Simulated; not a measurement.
**InH₃+ (doublet): one geometry, many settings at distance In1–H3 = 1.473 Å**

What do other methods and options give for InH₃+ (doublet) at this geometry, and how long do they take?

The runs use an electronic-structure code, Gaussian basis; the settings change from run to run.

39 further runs of the same task are left out: 21 for a known fault of the program, 15 that didn't finish, 3 set aside as unsound or not needed.

### Step 1. The geometry

The geometry derives from a PBE0/def2-TZVP stationary point (not a proven minimum). One bond is set to the value named and the two fragments are kept rigid. No spin-orbit coupling is included. Elements past krypton take def2 core potentials.

4 atoms, charge 1, spin multiplicity 2.

Atoms are counted from 1 here; the program's logs count them from 0.

Bond lengths: In1–H3 1.473 Å, In1–H4 1.668 Å. Angles: H3–In1–H4 174.7°.

### Step 2. MP2 on UHF/def2-mTZVP

The input, in.yaml:

```yaml
crystal:
  periodic: [false, false, false]
  atoms:
    - {symbol: In, position_ang: [0.000000, -0.018916, -0.001115]}
    - {symbol: H, position_ang: [0.000000, 2.332923, -0.070103]}
    - {symbol: H, position_ang: [0.000000, -0.129710, -1.469942]}
    - {symbol: H, position_ang: [0.000000, -0.048462, 1.667007]}
basis:
  gaussian: {orbitals: def2-mTZVP}
total_charge: 1
magnetization: {spin_polarized: true, initial_magnetization: 1}
hamiltonian: {pseudopotentials: {relativity: scalar}}
correlation: {method: mp2, electrons: outside_noble_gas}
```

The run is started by

```sh
dft run in.yaml --threads 1 --pin off --events-out ev --progress --plain --max-ram 2393MiB
```

Standard output:

```text
Functional definition: HF
  name "HF"
  cite "Fock, Z. Phys. 61, 126 (1930) doi:10.1007/BF01340294"
  parent pbe
  exchange = exact_x
  correlation = 0
546 factors; integrals over basis functions are off by at most 1.9e-4 eV
mean field evaluation 1: about -5184.8725 eV, gradient 7.1e0 eV
mean field evaluation 2: about -5184.9053 eV, gradient 7.2e0 eV
mean field evaluation 4: about -5185.7790 eV, gradient 5.2e-1 eV
mean field evaluation 8: about -5185.7877 eV, gradient 7.1e-2 eV
mean field -5185.78790702 eV, -190.5741905298 hartree, gradient 1.5e-6 eV, S^2 0.751495; 0 other end points of the search recorded, 0 dependent functions left out
9 core orbitals not correlated: weight in the atoms' cores, before any rotation towards them, 0.986 or more for the frozen orbitals, at most 0.010 for the correlated occupied ones
reference -5185.78790702 eV, -190.5741905298 hartree; 3, 2 occupied and 33, 34 virtual orbitals, 546 factors
second order -1.01073665 eV of doubles, -0.00000000 eV of singles
Total energy: -5186.79864367 eV, -190.6113344165 hartree
Relativity: scalar
```

Wall time 0.42 s (1 thread of Intel Xeon 6975P-C, shared host).

From the report: ⟨S²⟩ of the determinant 0.751 (pure doublet: 0.75).

### Step 3. MP2 on UHF/def2-SVPD

in.yaml: that of step 2 with these lines changed.

```diff
@@ -8,6 +8,6 @@
 basis:
-  gaussian: {orbitals: def2-mTZVP}
+  gaussian: {orbitals: def2-SVPD}
 total_charge: 1
 magnetization: {spin_polarized: true, initial_magnetization: 1}
-hamiltonian: {pseudopotentials: {relativity: scalar}}
-correlation: {method: mp2, electrons: outside_noble_gas}
+hamiltonian: {pseudopotentials: {relativity: none}}
+correlation: {method: mp2, electrons: valence}
```

Launched as before.

Standard output:

```text
Functional definition: HF
  name "HF"
  cite "Fock, Z. Phys. 61, 126 (1930) doi:10.1007/BF01340294"
  parent pbe
  exchange = exact_x
  correlation = 0
663 factors; integrals over basis functions are off by at most 3.5e-4 eV
mean field evaluation 1: about -5184.9585 eV, gradient 7.1e0 eV
mean field evaluation 2: about -5184.9660 eV, gradient 7.1e0 eV
mean field evaluation 4: about -5185.7929 eV, gradient 5.4e-1 eV
mean field evaluation 8: about -5185.7997 eV, gradient 7.8e-2 eV
mean field -5185.79987110 eV, -190.5746302014 hartree, gradient 3.5e-6 eV, S^2 0.751610; 0 other end points of the search recorded, 0 dependent functions left out
4 core orbitals not correlated: weight in the atoms' cores, before any rotation towards them, 1.000 or more for the frozen orbitals, at most 0.000 for the correlated occupied ones
reference -5185.79987110 eV, -190.5746302014 hartree; 8, 7 occupied and 44, 45 virtual orbitals, 663 factors
second order -2.25590309 eV of doubles, -0.00000000 eV of singles
Total energy: -5188.05577419 eV, -190.6575331108 hartree
```

Wall time 0.88 s (1 thread of Intel Xeon 6975P-C, shared host).

From the report: ⟨S²⟩ of the determinant 0.752 (pure doublet: 0.75).

### Step 4. CISD/def2-SVPD

in.yaml: that of step 3 with these lines changed.

```diff
@@ -10,4 +10,5 @@
 total_charge: 1
-magnetization: {spin_polarized: true, initial_magnetization: 1}
-hamiltonian: {pseudopotentials: {relativity: none}}
-correlation: {method: mp2, electrons: valence}
+magnetization: {spin_polarized: false, initial_magnetization: 1}
+correlation: {active_space: {ras: {orbitals: [2, 1, 44], electrons: 5, max_holes: 2, max_particles: 2}, fixed_orbitals: true}}
+scf: {lower_state_search: off}
+output: {forces: true}
```

Launched as before.

Standard output:

```text
Functional definition: HF
  name "HF"
  cite "Fock, Z. Phys. 61, 126 (1930) doi:10.1007/BF01340294"
  parent pbe
  exchange = exact_x
  correlation = 0
these checks for a lower state are left out or cut short: starts, cluster_reference, orbital_swaps, neighbouring_geometries, increment
663 factors; integrals over basis functions are off by at most 3.5e-4 eV
mean field evaluation 1: about -5184.8770 eV, gradient 8.6e0 eV
mean field evaluation 2: about -5184.8845 eV, gradient 8.6e0 eV
mean field evaluation 4: about -5185.7891 eV, gradient 4.5e-1 eV
mean field evaluation 8: about -5185.7908 eV, gradient 2.3e-2 eV
mean field -5185.79076439 eV, -190.5742955361 hartree, gradient 1.3e-6 eV, S^2 0.750000; 0 other end points of the search recorded, 0 dependent functions left out
reference -5185.79076439 eV, -190.5742955361 hartree; 12, 11 occupied and 44, 45 virtual orbitals, 663 factors
state -5187.48708166 eV, -190.6366340459 hartree
the calculation of the forces begins
mean field evaluation 16: about -5185.7908 eV, gradient 1.3e-6 eV
Total energy: -5187.48708166 eV, -190.6366340459 hartree
Atom 0 at     0.000000    -0.018916    -0.001115 Å, force    -0.000000     0.144217     4.666070 eV/Å
Atom 1 at     0.000000     2.332923    -0.070103 Å, force    -0.000000     0.211117     0.005520 eV/Å
Atom 2 at     0.000000    -0.129710    -1.469942 Å, force     0.000000    -0.372120    -5.034079 eV/Å
Atom 3 at     0.000000    -0.048462     1.667007 Å, force    -0.000000     0.016787     0.362489 eV/Å
Dipole moment:     0.000000     0.164705    -0.033822 e Å
Checks for a lower state left out: starts, cluster_reference, orbital_swaps, neighbouring_geometries, increment
```

It took 3.3 s on 1 thread of Intel Xeon 6975P-C, shared host; peak memory 0.28 GiB.

From the report: 12,629 determinants.

### Step 5. CCSD on UHF/def2-SVPD

The input, in.yaml:

```yaml
crystal:
  periodic: [false, false, false]
  atoms:
    - {symbol: In, position_ang: [0.000000, -0.018916, -0.001115]}
    - {symbol: H, position_ang: [0.000000, 2.332923, -0.070103]}
    - {symbol: H, position_ang: [0.000000, -0.129710, -1.469942]}
    - {symbol: H, position_ang: [0.000000, -0.048462, 1.667007]}
basis:
  gaussian: {orbitals: def2-SVPD}
total_charge: 1
magnetization: {spin_polarized: true, initial_magnetization: 1}
correlation: {method: ccsd, electrons: valence}
```

Same command.

Standard output:

```text
Functional definition: HF
  name "HF"
  cite "Fock, Z. Phys. 61, 126 (1930) doi:10.1007/BF01340294"
  parent pbe
  exchange = exact_x
  correlation = 0
663 factors; integrals over basis functions are off by at most 3.5e-4 eV
mean field evaluation 1: about -5184.9585 eV, gradient 7.1e0 eV
mean field evaluation 2: about -5184.9660 eV, gradient 7.1e0 eV
mean field evaluation 4: about -5185.7929 eV, gradient 5.4e-1 eV
mean field evaluation 8: about -5185.7997 eV, gradient 7.8e-2 eV
mean field evaluation 16: about -5185.7929 eV, gradient 5.4e-1 eV
mean field -5185.79987110 eV, -190.5746302014 hartree, gradient 3.5e-6 eV, S^2 0.751610; 0 other end points of the search recorded, 0 dependent functions left out
4 core orbitals not correlated: weight in the atoms' cores, before any rotation towards them, 1.000 or more for the frozen orbitals, at most 0.000 for the correlated occupied ones
reference -5185.79987110 eV, -190.5746302014 hartree; 8, 7 occupied and 44, 45 virtual orbitals, 663 factors
second order -2.25590309 eV of doubles, -0.00000000 eV of singles
cycle   1  -2.57657828 eV  change   -3.2e-1 eV  update   5.2e-2
cycle   2  -2.72911746 eV  change   -1.5e-1 eV  update   1.9e-2
cycle   3  -2.74645984 eV  change   -1.7e-2 eV  update   7.0e-3
cycle   4  -2.74682667 eV  change   -3.7e-4 eV  update   3.0e-3
cycle   5  -2.74729935 eV  change   -4.7e-4 eV  update   1.1e-3
cycle   6  -2.74738009 eV  change   -8.1e-5 eV  update   4.6e-4
cycle   7  -2.74747455 eV  change   -9.4e-5 eV  update   1.9e-4
cycle   8  -2.74750828 eV  change   -3.4e-5 eV  update   6.0e-5
cycle   9  -2.74748826 eV  change    2.0e-5 eV  update   2.2e-5
cycle  10  -2.74749215 eV  change   -3.9e-6 eV  update   1.2e-5
Total energy: -5188.54736325 eV, -190.6755986757 hartree
```

Wall time 1.7 s (1 thread of Intel Xeon 6975P-C, shared host).

From the report: ⟨S²⟩ of the determinant 0.752 (pure doublet: 0.75); correlation -2.7475 eV; T1 0.010; largest double amplitude 0.04.

### Step 6. BCCD(T) on UHF/def2-TZVP

in.yaml: that of step 5 with these lines changed.

```diff
@@ -8,5 +8,6 @@
 basis:
-  gaussian: {orbitals: def2-SVPD}
+  gaussian: {orbitals: def2-TZVP}
 total_charge: 1
 magnetization: {spin_polarized: true, initial_magnetization: 1}
-correlation: {method: ccsd, electrons: valence}
+correlation: {method: bccd_t, electrons: outside_noble_gas}
+accuracy: high
```

Same command.

Standard output:

```text
Functional definition: HF
  name "HF"
  cite "Fock, Z. Phys. 61, 126 (1930) doi:10.1007/BF01340294"
  parent pbe
  exchange = exact_x
  correlation = 0
1317 factors; integrals over basis functions are off by at most 3.5e-9 eV
mean field evaluation 1: about -5185.1290 eV, gradient 8.0e0 eV
mean field evaluation 2: about -5185.1300 eV, gradient 8.0e0 eV
mean field evaluation 4: about -5186.0128 eV, gradient 9.1e-1 eV
mean field evaluation 8: about -5186.0272 eV, gradient 5.2e-4 eV
mean field evaluation 16: about -5186.0120 eV, gradient 9.1e-1 eV
mean field -5186.02722074 eV, -190.5829851468 hartree, gradient 1.6e-8 eV, S^2 0.751628; 0 other end points of the search recorded, 0 dependent functions left out
9 core orbitals not correlated: weight in the atoms' cores, before any rotation towards them, 0.985 or more for the frozen orbitals, at most 0.010 for the correlated occupied ones
reference -5186.02722074 eV, -190.5829851468 hartree; 3, 2 occupied and 56, 57 virtual orbitals, 1317 factors
second order -1.42072921 eV of doubles, -0.00000000 eV of singles
cycle   1  -1.71081129 eV  change   -2.9e-1 eV  update   4.3e-2
cycle   2  -1.83838444 eV  change   -1.3e-1 eV  update   1.7e-2
cycle   3  -1.84178812 eV  change   -3.4e-3 eV  update   5.1e-3
cycle   4  -1.84223456 eV  change   -4.5e-4 eV  update   2.1e-3
cycle   5  -1.84226835 eV  change   -3.4e-5 eV  update   9.7e-4
cycle   6  -1.84234760 eV  change   -7.9e-5 eV  update   3.7e-4
cycle   7  -1.84246976 eV  change   -1.2e-4 eV  update   1.3e-4
cycle   8  -1.84245749 eV  change    1.2e-5 eV  update   4.3e-5
cycle   9  -1.84244381 eV  change    1.4e-5 eV  update   2.0e-5
cycle  10  -1.84244902 eV  change   -5.2e-6 eV  update   1.0e-5
cycle  11  -1.84245049 eV  change   -1.5e-6 eV  update   4.5e-6
cycle  12  -1.84245009 eV  change    4.1e-7 eV  update   1.7e-6
cycle  13  -1.84244881 eV  change    1.3e-6 eV  update   6.6e-7
cycle  14  -1.84244889 eV  change   -8.1e-8 eV  update   2.0e-7
cycle  15  -1.84244904 eV  change   -1.5e-7 eV  update   7.7e-8
cycle  16  -1.84244904 eV  change   -3.9e-9 eV  update   3.5e-8
cycle  17  -1.84244904 eV  change    4.5e-9 eV  update   2.2e-8
cycle  18  -1.84244903 eV  change    5.3e-9 eV  update   1.7e-8
cycle  19  -1.84244904 eV  change   -3.4e-9 eV  update   1.4e-8
cycle  20  -1.84244907 eV  change   -3.4e-8 eV  update   4.4e-8
cycle  21  -1.84244908 eV  change   -5.3e-9 eV  update   1.4e-8
cycle  22  -1.84244908 eV  change   -1.4e-9 eV  update   5.3e-9
cycle  23  -1.84244908 eV  change   8.2e-10 eV  update   2.5e-9
cycle  24  -1.84244908 eV  change   3.4e-10 eV  update  9.7e-10
cycle  25  -1.84244908 eV  change   3.5e-10 eV  update  4.6e-10
perturbative correction -0.02109897 eV, -0.0007753730 hartree
Total energy: -5187.89076879 eV, -190.6514692745 hartree
```

Run time: 7 s. Hardware: 1 thread of Intel Xeon 6975P-C, shared host; peak memory 0.46 GiB.

From the report: ⟨S²⟩ of the determinant 0.752 (pure doublet: 0.75); correlation -1.8635 eV; largest double amplitude 0.06.

### Step 7. BCCD on UHF/def2-SVP

in.yaml: that of step 6 with these lines changed.

```diff
@@ -8,6 +8,6 @@
 basis:
-  gaussian: {orbitals: def2-TZVP}
+  gaussian: {orbitals: def2-SVP}
 total_charge: 1
 magnetization: {spin_polarized: true, initial_magnetization: 1}
-correlation: {method: bccd_t, electrons: outside_noble_gas}
-accuracy: high
+correlation: {method: bccd, electrons: all}
+output: {forces: true}
```

Same command.

Standard output:

```text
Functional definition: HF
  name "HF"
  cite "Fock, Z. Phys. 61, 126 (1930) doi:10.1007/BF01340294"
  parent pbe
  exchange = exact_x
  correlation = 0
492 factors; integrals over basis functions are off by at most 6.8e-4 eV
mean field evaluation 1: about -5184.9270 eV, gradient 7.0e0 eV
mean field evaluation 2: about -5184.9443 eV, gradient 7.0e0 eV
mean field evaluation 4: about -5185.7595 eV, gradient 5.4e-1 eV
mean field evaluation 8: about -5185.7660 eV, gradient 7.4e-2 eV
mean field evaluation 16: about -5185.6054 eV, gradient 2.7e0 eV
mean field -5185.76612259 eV, -190.5733899666 hartree, gradient 7.2e-7 eV, S^2 0.751514; 0 other end points of the search recorded, 0 dependent functions left out
reference -5185.76612259 eV, -190.5733899666 hartree; 12, 11 occupied and 29, 30 virtual orbitals, 492 factors
second order -2.52735403 eV of doubles, -0.00000000 eV of singles
cycle   1  -2.81228993 eV  change   -2.8e-1 eV  update   5.4e-2
cycle   2  -2.95428946 eV  change   -1.4e-1 eV  update   1.9e-2
cycle   3  -2.97799679 eV  change   -2.4e-2 eV  update   8.4e-3
cycle   4  -2.97736904 eV  change    6.3e-4 eV  update   3.4e-3
cycle   5  -2.97762986 eV  change   -2.6e-4 eV  update   1.2e-3
cycle   6  -2.97757379 eV  change    5.6e-5 eV  update   4.7e-4
cycle   7  -2.97773589 eV  change   -1.6e-4 eV  update   1.8e-4
cycle   8  -2.97777044 eV  change   -3.5e-5 eV  update   5.6e-5
cycle   9  -2.97774156 eV  change    2.9e-5 eV  update   2.1e-5
cycle  10  -2.97774573 eV  change   -4.2e-6 eV  update   1.2e-5
cycle  11  -2.97774634 eV  change   -6.1e-7 eV  update   5.6e-6
cycle  12  -2.97774818 eV  change   -1.8e-6 eV  update   2.1e-6
the calculation of the forces begins
Total energy: -5188.74387077 eV, -190.6828201938 hartree
Atom 0 at     0.000000    -0.018916    -0.001115 Å, force     0.000000     0.190839     4.312109 eV/Å
Atom 1 at     0.000000     2.332923    -0.070103 Å, force    -0.000000     0.116911     0.007812 eV/Å
Atom 2 at     0.000000    -0.129710    -1.469942 Å, force    -0.000000    -0.326078    -4.374899 eV/Å
Atom 3 at     0.000000    -0.048462     1.667007 Å, force     0.000000     0.018328     0.054979 eV/Å
Dipole moment:     0.000000     0.147852    -0.027419 e Å
```

Wall time 6 s (1 thread of Intel Xeon 6975P-C, shared host); peak memory 0.26 GiB.

From the report: ⟨S²⟩ of the determinant 0.752 (pure doublet: 0.75); correlation -2.9777 eV; largest double amplitude 0.06.

[end of part 1 of 2]
